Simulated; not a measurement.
# Ti3Sn (Fm-3m): convergence test of the plane-wave cutoff in Python

How high a cutoff does Ti3Sn (Fm-3m) need? Aim: a convergence test of the plane-wave cutoff, for Ti3Sn (Fm-3m), run from a script.

Program: an electronic-structure code through its Python package. Level of theory: DFT r2SCAN, plane waves, PAW. These are calculated values, not measurements.

## Step 1: The structure

Symmetry: Fm-3m, No. 225, cubic system. The conventional cell has a = 6.610 Å, b = 6.610 Å, c = 6.610 Å, α = 90.00°, β = 90.00°, γ = 90.00°. Around Ti (site symmetry -43m) lie 4 Ti at 2.86 Å and 4 Sn at 2.86 Å. Around Ti (site symmetry m-3m) lie 8 Ti at 2.86 Å. Sn (site symmetry m-3m) has 8 Ti at 2.86 Å as nearest neighbours.

The script holds or builds the structure itself.

## Step 2: The code

File ti3sn.py:

```python
import dft as az
from tabulate import tabulate

XC = "r2scan"
KSPACING = 0.32
SMEARING_WIDTH = 0.15


def main() -> None:
    lattice = az.Lattice.of(
        (0.0, 3.3052, 3.3052),
        (3.3052, 0.0, 3.3052),
        (3.3052, 3.3052, 0.0),
    )
    sites = [
        ("Ti", (0.75, 0.75, 0.75)),
        ("Ti", (0.25, 0.25, 0.25)),
        ("Ti", (0.0, 0.0, 0.0)),
        ("Sn", (0.5, 0.5, 0.5)),
    ]
    structure = az.Crystal(lattice=lattice)
    for symbol, position in sites:
        structure = structure.atom(symbol, position)

    model = (
        structure.calculation()
        .functional(XC)
        .kpoints(spacing=KSPACING)
        .occupations(az.OccupationsMethod.COLD, width=SMEARING_WIDTH)
        .forces()
        .stress()
    )

    rows = []
    for value in [300, 350, 400, 450]:
        summary = model.basis(value).run(threads=1).report
        rows.append((value, summary["free_energy_ev"] / len(summary["lattice"]["sites"]), summary["n_iterations"], sum(summary["stress_gpa"][i][i] for i in range(3)) / 3, max(abs(f) for row in summary["forces_ev_ang"] for f in row), summary["n_pw"]))

    print(tabulate(rows, headers=["cutoff (eV)", "F/atom (eV)", "iterations", "P (GPa)", "max component (eV/A)", "plane waves"], floatfmt=".4f", tablefmt="grid"))

    for row in rows[:-1]:
        shift = 1000 * (row[1] - rows[-1][1])
        print(f"{row[0]}: {shift:+.2f} meV/atom" + ("  (within 1 meV)" if abs(shift) < 1 else ""))


if __name__ == "__main__":
    main()
```

## Step 3: The calls as engine input

The package turns the script's settings into the engine's input (first run):

```yaml
crystal:
  lattice:
    - [0.0, 3.3052, 3.3052]
    - [3.3052, 0.0, 3.3052]
    - [3.3052, 3.3052, 0.0]
  atoms:
    - { symbol: Ti, position: [0.75, 0.75, 0.75] }
    - { symbol: Ti, position: [0.25, 0.25, 0.25] }
    - { symbol: Ti, position: [0.0, 0.0, 0.0] }
    - { symbol: Sn, position: [0.5, 0.5, 0.5] }
basis:
  ecutwfc: 300.0
kpoints:
  mp_grid:
    kspacing: 0.32
hamiltonian:
  xc: r2scan
scf:
  occupations:
    method: cold
    width: 0.15
output:
  forces: true
  stress: true
```

## Step 4: Running it

Started as:

```bash
$ python ti3sn.py
```

What it wrote:

```text
DeckWarning: basis.ecutwfc = 300 eV is below the records' recommended 500 eV, and the density's cutoff is lower with it unless basis.ecutrho_ratio is high enough to keep the records' density cutoff: compare with a run at a higher cutoff
DeckWarning: basis.ecutwfc = 350 eV is below the records' recommended 500 eV, and the density's cutoff is lower with it unless basis.ecutrho_ratio is high enough to keep the records' density cutoff: compare with a run at a higher cutoff
DeckWarning: basis.ecutwfc = 400 eV is below the records' recommended 500 eV, and the density's cutoff is lower with it unless basis.ecutrho_ratio is high enough to keep the records' density cutoff: compare with a run at a higher cutoff
DeckWarning: basis.ecutwfc = 450 eV is below the records' recommended 500 eV, and the density's cutoff is lower with it unless basis.ecutrho_ratio is high enough to keep the records' density cutoff: compare with a run at a higher cutoff
+---------------+---------------+--------------+-----------+------------------------+---------------+
|   cutoff (eV) |   F/atom (eV) |   iterations |   P (GPa) |   max component (eV/A) |   plane waves |
+===============+===============+==============+===========+========================+===============+
|           300 |    -3388.0338 |            8 |   -2.5169 |                 0.0000 |           869 |
+---------------+---------------+--------------+-----------+------------------------+---------------+
|           350 |    -3388.1218 |            8 |   -2.3878 |                 0.0000 |          1067 |
+---------------+---------------+--------------+-----------+------------------------+---------------+
|           400 |    -3388.1273 |            8 |   -2.3459 |                 0.0000 |          1363 |
+---------------+---------------+--------------+-----------+------------------------+---------------+
|           450 |    -3388.1287 |            8 |   -2.3476 |                 0.0000 |          1471 |
+---------------+---------------+--------------+-----------+------------------------+---------------+
300: +94.89 meV/atom
350: +6.90 meV/atom
400: +1.33 meV/atom
```

(Warnings from the package without file and line.)

Run time: 14 s. Hardware: 1 thread of Arm Neoverse V2, shared host; peak memory 0.63 GiB.

## Step 5: Inputs of later runs

The engine's inputs for the other runs:

Run 2, against run 1:

```diff
@@ -12 +12 @@
-  ecutwfc: 300.0
+  ecutwfc: 350.0
```

Run 3, against run 1:

```diff
@@ -12 +12 @@
-  ecutwfc: 300.0
+  ecutwfc: 400.0
```

Run 4, against run 1:

```diff
@@ -12 +12 @@
-  ecutwfc: 300.0
+  ecutwfc: 450.0
```

## Step 6: The engine's runs

The 4 runs, in the order started:

| run | cutoff (eV) | energy from run 4 (meV/atom) | pressure (GPa) | SCF cycles | CPU time (s) |
| --- | --- | --- | --- | --- | --- |
| 1 | 300 | 94.89 | -2.52 | 8 | 2.5 |
| 2 | 350 | 6.90 | -2.39 | 8 | 2.6 |
| 3 | 400 | 1.33 | -2.35 | 8 | 3.3 |
| 4 | 450 | 0.00 | -2.35 | 8 | 4.5 |

Energies are free energies F = E - TS of the smeared occupations. 

## Step 7: What came out

```
                              quantity           value
                         runs compared               4
       last run but one, from the last  +1.33 meV/atom
within 5 meV/atom of the last run from             400
```

In words: Runs 1, 2, 3, 4: each has a cutoff under the recommended one, so what rests on them isn't a property of the system. From cutoff 400 eV on it stays within 5 meV/atom of the last run, but not within 1. The energy falls with every larger basis, as the variational principle has it. What to keep in mind:
- The mesh is modest for a metal, so energies can be off by several to tens of meV an atom and pressures by half a GPa or more; differences at equal mesh fare better.
- Forces vanish by symmetry here and test nothing.
- Pressure is positive in compression.
- This cell is a computed structure, which may not be the phase found in nature.
- Shifts are counted from the last row, which is itself no proven limit.
